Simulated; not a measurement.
# Li3Al: further runs on a relaxed guess

Aim: for this structure of Li3Al, see whether it has a gap, which orbitals make up the states near it and how charge is shared, tighten the relaxation, compute its phonons and get its elastic tensor.

Program: an electronic-structure code. Level of theory: DFT PBE, scalar-relativistic, plane waves, PAW. These are calculated values, not measurements.

1 further run of the same task is left out (it didn't finish). Runs told in other sessions of the task aren't counted.

**1. Starting point**

It takes space group P-6m2 (No. 187, hexagonal). Conventional cell: a = 2.901 Å, b = 2.901 Å, c = 9.716 Å, α = 90.00°, β = 90.00°, γ = 120.00°. Li (site symmetry -6m2) has 12 Li at 2.90 to 3.06 Å in its first shell of neighbours. Li (site symmetry 3m) is surrounded by 3 Al at 2.85 Å and 9 Li at 2.90 to 3.06 Å. Around Al (site symmetry -6m2) lie 6 Li at 2.85 Å and 6 Al at 2.90 Å.

Coordinates:

```cif
data_structure
_symmetry_space_group_name_H-M 'P-6m2'
_symmetry_Int_Tables_number 187
_cell_length_a 2.9011
_cell_length_b 2.9011
_cell_length_c 9.7156
_cell_angle_alpha 90.000
_cell_angle_beta 90.000
_cell_angle_gamma 120.000
_cell_volume 70.82
loop_
_atom_site_label
_atom_site_type_symbol
_atom_site_symmetry_multiplicity
_atom_site_Wyckoff_symbol
_atom_site_fract_x
_atom_site_fract_y
_atom_site_fract_z
_atom_site_occupancy
Li1 Li 1 b 0.00000 0.00000 0.50000 1
Li2 Li 2 i 0.66667 0.33333 0.23684 1
Al1 Al 1 a 0.00000 0.00000 0.00000 1
```

The cell was relaxed beforehand at this level, from a database cell with other species swapped in; it needn't be the stable form of this composition. At a tolerance of 0.05 Å it has space group P-6m2 (No. 187); it has 17.70 Å³/atom, an uncorrected energy of -0.05 eV/atom over the elements.

**2. Static run: bands, density of states and charges**

Input file input.yaml:

```yaml
crystal:
  lattice:
    - [2.9011295045, 0.0, 0.0]
    - [-1.4505647522, 2.5124518505, 0.0]
    - [0.0, 0.0, 9.7155975935]
  atoms:
    - { symbol: Li, position: [0.0, 0.0, 0.5] }
    - { symbol: Li, position: [0.6666666667, 0.3333333333, 0.2368381261] }
    - { symbol: Li, position: [0.6666666667, 0.3333333333, 0.7631618739] }
    - { symbol: Al, position: [0.0, 0.0, 0.0] }
basis:
  ecutwfc: 420
kpoints:
  mp_grid: { grid: [18, 18, 6] }
  band_path:
    path:
      - [[0.0, 0.0, 0.0], [0.5, 0.0, 0.0], [0.33333333, 0.33333333, 0.0], [0.0, 0.0, 0.0], [0.0, 0.0, 0.5], [0.5, 0.0, 0.5], [0.33333333, 0.33333333, 0.5], [0.0, 0.0, 0.5]]
      - [[0.5, 0.0, 0.5], [0.5, 0.0, 0.0]]
      - [[0.33333333, 0.33333333, 0.5], [0.33333333, 0.33333333, 0.0]]
    npoints: 14
hamiltonian:
  xc: pbe
scf:
  occupations: { method: gaussian, width: 0.1 }
  n_extra_bands: 10
output:
  forces: true
  stress: true
  eigenvalues: true
  populations: true
  dos: { projected: true, de: 0.02, nscf_kmesh: { grid: [22, 22, 8] } }
  bader: true
  write_density: true
  write_potential: true
  elf: true
  volumetric_format: npy
```

Launch:

```sh
$ dft run input.yaml --threads 1 --pin off --max-ram 2560MiB --backend cpu --events-out ev --progress --plain --runs-dir out
```

What it wrote:

```text
Warning: RAYON_NUM_THREADS=1 ignored (pool sized by the plan → 1); use --threads N
scf.n_extra_bands = 10 over 6 filled bands (N_el = 12.0): the run solves 16 bands
Engine: dft, x86_64-unknown-linux-gnu
Pseudopotentials: kind: paw
Pseudopotential: Li, paw, valence charge 3, recommended cutoff 420 eV (normal), Li.paw
Pseudopotential: Al, paw, valence charge 3, recommended cutoff 420 eV (normal), Al.paw
Functional definition: PBE
  parameter kappa = 0.804
  parameter beta = 0.06672455060314922
  exchange = pbe_x(kappa = kappa, mu = beta*pi^2/3)
  correlation = pbe_c(beta = beta)
Crystal: 4 atoms, lattice volume = 70.816 Å³
Basis set: ecut = 420 eV, 1377 PW (Γ), exchange–correlation on 40×40×144 points (8 copies of the dense FFT grid, shifted against one another)
Bands: 16, of which v1, the nominal top of the filled ones, is band 6 counted from 1 (5 counted from 0)
Symmetry: 12 space group operations
Space group: P-6m2 (ITA 187), of the structure as read, at distance tolerance 4.1e-5 Å
k-points: 148 of 1944 (time reversal used)
Non-local potential: Li, projectors of the file, l = 0: 3, l = 1: 2, l = 2: 1
Non-local potential: Al, projectors of the file, l = 0: 2, l = 1: 2, l = 2: 1
PAW form: soft (Blöchl's): semilocal exchange-correlation on the pseudo side does not see the compensation charge
PAW one-centre angular grid: Li, 110 points (default); XC on 64 Gauss nodes
PAW one-centre angular grid: Al, 110 points (default); XC on 64 Gauss nodes
Initial density: superposition of atomic densities (neutral atoms: chi_scale 0, normalization atom), corrected by the library's trained network
Initial wavefunctions: pseudopotential atomic-orbital guess
Functional: x = pbe(κ = 0.804, μ = 0.2195149727645171), c = pbe(β = 0.06672455060314922)
SCF iter   1: F=—  HF=-1151.762434 eV  |F-HF|=—  |Δ(HF+E_count)|=         —  Δρ=2.43e-3  dr2=4.93e-2  ethr=1.77e-3  ⟨swp⟩=5.2  Hψ=12664  notcnv=0  defer=209
preconditioner: auto → none  [metal: Δε(μ)=0.013 eV  Ē_g=8.860 eV  σ=0.100 eV  W_gap=0.07  n_scr=6 (ndim 8)  ℏωp=10.8 eV  f_vac=0.000  D(μ)=1.28/eV (n_scr^D=4)  sad-step TF]
SCF iter   2: F=—  HF=-1151.760042 eV  |F-HF|=—  |Δ(HF+E_count)|=   2.39e-3  Δρ=1.90e-3  dr2=3.05e-2  ethr=4.11e-4  ⟨swp⟩=1.0  Hψ=3552  notcnv=0  defer=273
SCF iter   3: F=—  HF=-1151.756142 eV  |F-HF|=—  |Δ(HF+E_count)|=   3.90e-3  Δρ=5.22e-4  dr2=1.30e-3  ethr=2.54e-4  ⟨swp⟩=1.0  Hψ=1901  notcnv=0  defer=273
SCF iter   4: F=—  HF=-1151.756029 eV  |F-HF|=—  |Δ(HF+E_count)|=   1.13e-4  Δρ=1.50e-4  dr2=2.00e-4  ethr=1.08e-5  ⟨swp⟩=1.4  Hψ=1982  notcnv=0  defer=273
SCF iter   5: F=—  HF=-1151.756007 eV  |F-HF|=—  |Δ(HF+E_count)|=   2.18e-5  Δρ=5.83e-5  dr2=6.85e-6  ethr=1.67e-6  ⟨swp⟩=1.0  Hψ=1900  notcnv=0  defer=273
SCF iter   6: F=—  HF=-1151.755990 eV  |F-HF|=—  |Δ(HF+E_count)|=   1.74e-5  Δρ=1.25e-5  dr2=2.41e-7  ethr=5.71e-8  ⟨swp⟩=1.3  Hψ=1999  notcnv=0  defer=275
SCF iter   7: F=-1151.755990 eV  HF=-1151.755990 eV  |F-HF|=1.40e-9  |Δ(HF+E_count)|=   3.41e-8  Δρ=2.92e-6  dr2=6.20e-9  ethr=8.33e-10  ⟨swp⟩=11.2  Hψ=11902  notcnv=0
SCF 1 converged in 7 iterations: F = -1151.755990 eV  dr2 = 6.20e-9
NSCF: frozen V_eff on 129 k-points
NSCF: frozen V_eff on 260 k-points
SCF converged after 7 iterations
Free energy (F): -1151.755990 eV
Harris-Foulkes:  -1151.755990 eV  (|F-HF|=1.40e-9)
Internal energy: -1151.749842 eV  (E = F + TS)
E sigma→0 (E₀):  -1151.752916 eV
Entropy (-TS):   -0.006148 eV (-1.537 meV/atom)
Fermi energy:    2.795699 eV
--- Per-component energies (eV) ---
  E_band       = -259.745780
  E_kinetic    = 86.209046
  E_local      = -378.165139  (includes V_loc(G=0)·N_el)
  E_nonlocal   = -89.060749
  E_hartree    = 115.401934
  E_xc         = -69.983174
  E_vxc        = -67.896714  (∫ρ·V_xc dr)
  E_paw        = -530.393307  (= ΣΔE_a)
  E_vpaw       = -41.636008  (= ΣTr[D̂ρ^β])
  E_aug_tail   = 0.000039  (compensation charges beyond the density's cutoff)
  E_ewald      = -285.758492
  E_smearing   = -0.006148  (= −TS)
  E_closure    = 0.000000  (closes the sum)
  Σ components = -1151.755990   (vs F -1151.755990, Δ=0.00e0)
--- Forces (eV/Å), atoms counted from 1 ---
  atom   1  Li    -0.00000000     0.00000000    -0.00000000
  atom   2  Li    -0.00000000     0.00000000     0.00302553
  atom   3  Li    -0.00000000     0.00000000    -0.00302553
  atom   4  Al     0.00000000    -0.00000000     0.00000000
  max |Σ_I F_I| component: 2.89e-17 eV/Å
--- Stress (GPa, compression-positive) ---
       -0.038706      -0.000000      -0.000000
        0.000000      -0.038706      -0.000000
       -0.000000      -0.000000       0.037560
  P = ⅓ Tr σ = -0.0133 GPa (-0.133 kbar)
--- Band table (eV; the first three rows and the last of 148) ---
  k-point 0: bands = ["-43.6374", "-43.2654", "-43.2653", "-5.5980", "-0.7779", "-0.3606", "1.8109", "4.5846", "9.6273", "10.4239", "14.8657", "14.8657", "15.3849", "15.3849", "17.4310", "17.4310"]
  k-point 1: bands = ["-43.6374", "-43.2654", "-43.2653", "-5.5979", "-0.8674", "-0.1959", "1.6330", "4.8476", "8.7381", "11.3872", "14.8683", "14.8683", "15.3853", "15.3853", "17.0277", "17.2429"]
  k-point 2: bands = ["-43.6374", "-43.2654", "-43.2652", "-5.5978", "-0.9761", "0.1179", "1.2567", "5.4748", "7.6639", "12.6749", "14.8737", "14.8737", "15.3862", "15.3862", "15.8002", "17.0911"]
  k-point 147: bands = ["-43.6127", "-43.2402", "-43.2402", "1.7190", "1.7235", "1.9907", "4.3639", "4.6185", "5.3518", "6.8380", "6.8969", "7.0181", "7.9033", "8.8393", "9.7706", "12.3891"]
--- Löwdin populations: 4 sites ---
  site symbol       q [e]
     0     Li      2.8324
     1     Li      2.6192
     2     Li      2.6192
     3     Al      3.6374
  spilling = 0.024319 (of n_electrons = 12.000000)
--- Bader charges: 4 sites ---
  site symbol  charge [e]  shift [e] shared [e]
     0     Li      0.7857     0.0003     0.1827
     1     Li      0.7963     0.0002     0.6677
     2     Li      0.7963     0.0002     0.6677
     3     Al     -1.5181     0.0006    -1.5181
  maxima off the nuclei: 4, with 0.8603 electrons
  on the straight line to a nucleus their density falls by 3.2e-2 to 4.9e-2 of itself; PAW files or a low cutoff
  can make one that falls by little (a run on other files and one at a higher cutoff tell): if they did, read the shared
  charge, to which what the maxima have on the atom's side is counted
  estimated error of the sums over rays = 8.2e-4 e
```

It took 4.3 min on 1 thread of Intel Xeon at 2.50GHz (Skylake/Cascade Lake), shared host; peak memory 0.48 GiB.

Site by site:

```csv
atom,Löwdin electrons
Li1,2.83
Li2,2.62
Li3,2.62
Al4,3.64
```

The Löwdin counts miss 0.29 of the 12 electrons, which the atomic orbitals do not span, so they are no charges.

From bands.tsv, the levels nearest the Fermi level at the path's corners, in eV from the Fermi level:

```
point  band 4  band 5  band 6  band 7  band 8  band 9  band 10
    Γ   -8.39   -3.57   -3.16   -0.98    1.79    6.83     7.63
    M   -2.88   -2.73    0.06    0.58    2.11    2.68     4.42
    K   -1.08   -1.07   -0.80    1.54    2.35    2.56     2.56
    Γ   -8.39   -3.57   -3.16   -0.98    1.79    6.83     7.63
    A   -8.39   -3.81   -2.46   -1.79    3.21    4.20    10.77
    L   -2.88   -2.73   -0.12    0.85    2.18    2.80     3.85
    H   -1.08   -1.07   -0.81    1.57    1.82    2.56     4.04
    A   -8.39   -3.81   -2.46   -1.79    3.21    4.20    10.77
    L   -2.88   -2.73   -0.12    0.85    2.18    2.80     3.85
    M   -2.88   -2.73    0.06    0.58    2.11    2.68     4.42
    H   -1.08   -1.07   -0.81    1.57    1.82    2.56     4.04
    K   -1.08   -1.07   -0.80    1.54    2.35    2.56     2.56
```

States per cell in windows of 1 eV, from dos.tsv and pdos.tsv (zero at the Fermi level):

```csv
from,to,total,Li 2s,Al 3s,Al 3p
-8,-7,0.32,0.05,0.16,0.10
-7,-6,0.32,0.03,0.13,0.15
-6,-5,0.32,0.02,0.12,0.17
-5,-4,0.33,0.02,0.12,0.18
-4,-3,0.62,0.15,0.12,0.32
-3,-2,1.03,0.44,0.12,0.42
-2,-1,1.33,0.61,0.16,0.49
-1,0,1.63,0.71,0.13,0.60
0,1,1.60,0.54,0.12,0.51
1,2,1.01,0.25,0.10,0.30
2,3,1.58,0.51,0.12,0.27
3,4,1.58,0.29,0.10,0.27
4,5,1.74,0.42,0.10,0.29
5,6,1.93,0.32,0.08,0.27
```

A further 6 or so states lie below the table's range.

Density in a lattice plane of the grid's cell (edges 2.90 and 9.72 Å, at 1.000 of the third edge), which holds Li and Al.

Ten even steps from ' ' (0.06 e/Å³) to '@' (8.78 e/Å³):
```
                
                
                
                
                
                
                
                
..              
@@--          --
..              
                
                
                
                
                
                
                
                
                
```
Columns run along the first of these edges and rows up along the second, over one cell in 8 and 20 even steps from the bottom left corner. Atoms in the plane (fractional): Li at (1.00, 0.50), Al at (1.00, 0.00).

ELF in the same plane.

Ten even steps from ' ' (0.03) to '@' (1.00):
```
  ..++**++**++..
######++==++####
####**--::--**##
**++--      --++
++==..      ..==
**++--..  ..--++
++****++++++****
  ..--++**++--..
++..  --++--  ..
@@@@  ..==..  @@
++..  --++--  ..
  ..--++**++--..
++****++++++****
**++--..  ..--++
++==..      ..==
**++--      --++
####**--::--**##
######++==++####
  ..++**++**++..
++  --******--  
```
Columns run along the first of these edges and rows up along the second, over one cell in 8 and 20 even steps from the bottom left corner. Atoms in the plane (fractional): Li at (1.00, 0.50), Al at (1.00, 0.00).

Both are smooth fields of the valence electrons: close to the nuclei they are not physical.

Outside the cores ELF peaks at 0.84 beside Al, off the lines to its neighbours, 1.2 Å from Al; 0.73 between the atoms, 2.0 Å from Li; 0.67 on the Al–Al line, 1.0 Å from Al.

(Part 1 of 4 ends here.)
